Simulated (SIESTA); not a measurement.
Runs of SIESTA 5.4.2 on RuRh. The structure is hexagonal, space group P-6m2 (No. 187). The conventional cell has a = 2.709 Å, b = 2.709 Å, c = 4.298 Å, α = 90.00°, β = 90.00°, γ = 120.00°. Rh (site symmetry -6m2) has 6 Ru at 2.66 Å and 6 Rh at 2.71 Å as nearest neighbours. Ru (site symmetry -6m2) is surrounded by 6 Rh at 2.66 Å and 6 Ru at 2.71 Å. The cell comes from a database or a generator and needn't be the stable form of this composition.

```csv
task,level,potentials or basis,gap on the mesh (eV),pressure (GPa),V0 of scaled cells (Å³/atom),B0 (GPa)
band structure,PBEsol,"PseudoDojo 0.4 standard (PBEsol files), DZP (energy shift 0.003 Ry; two zetas on semicore shells)",none,-2.2,-,-
equation of state,LDA,"PseudoDojo 0.4 standard (LDA files), DZP (energy shift 0.003 Ry; two zetas on semicore shells)",-,-,13.32,336
band structure,LDA,"PseudoDojo 0.4 standard (LDA files), DZP (energy shift 0.003 Ry; two zetas on semicore shells)",none,(b),-,-
equation of state,PBEsol,"PseudoDojo 0.4 standard (PBEsol files), DZP (energy shift 0.003 Ry; two zetas on semicore shells)",-,-,13.57,(a)
```

Alike in all rows: no spin polarisation; cell as given; k mesh 11 × 11 × 6; smearing fermi-dirac 0.05 eV; grid cutoff 800 Ry; energy shift 0.003 Ry.

Problem. Fill in the values left out.

Solution. (a) 317; (b) -7.9.

Caveats: the basis of atomic orbitals isn't converged, which shifts pressures, moduli and gaps; the cell was scaled at fixed shape and fractional positions, which overstates the stiffness of a crystal with free parameters, most of all of layers and chains (some runs).

A k mesh can miss the band edges, and the runs leave out spin-orbit coupling on Rh, Ru.

A gap of «none» marks a metal or a gap under the smearing width.

Not every run made on this cell is shown here.

Wall times with 2 atoms in the input: PBEsol band structure, 60 s; LDA band structure, 63 s; LDA equation of state, 7.8 min; PBEsol equation of state, 7.9 min. They ran on one thread of Arm Neoverse V2. The times give a sense of scale, and aren't a controlled comparison. The hosts were shared with other jobs, which can slow a run.
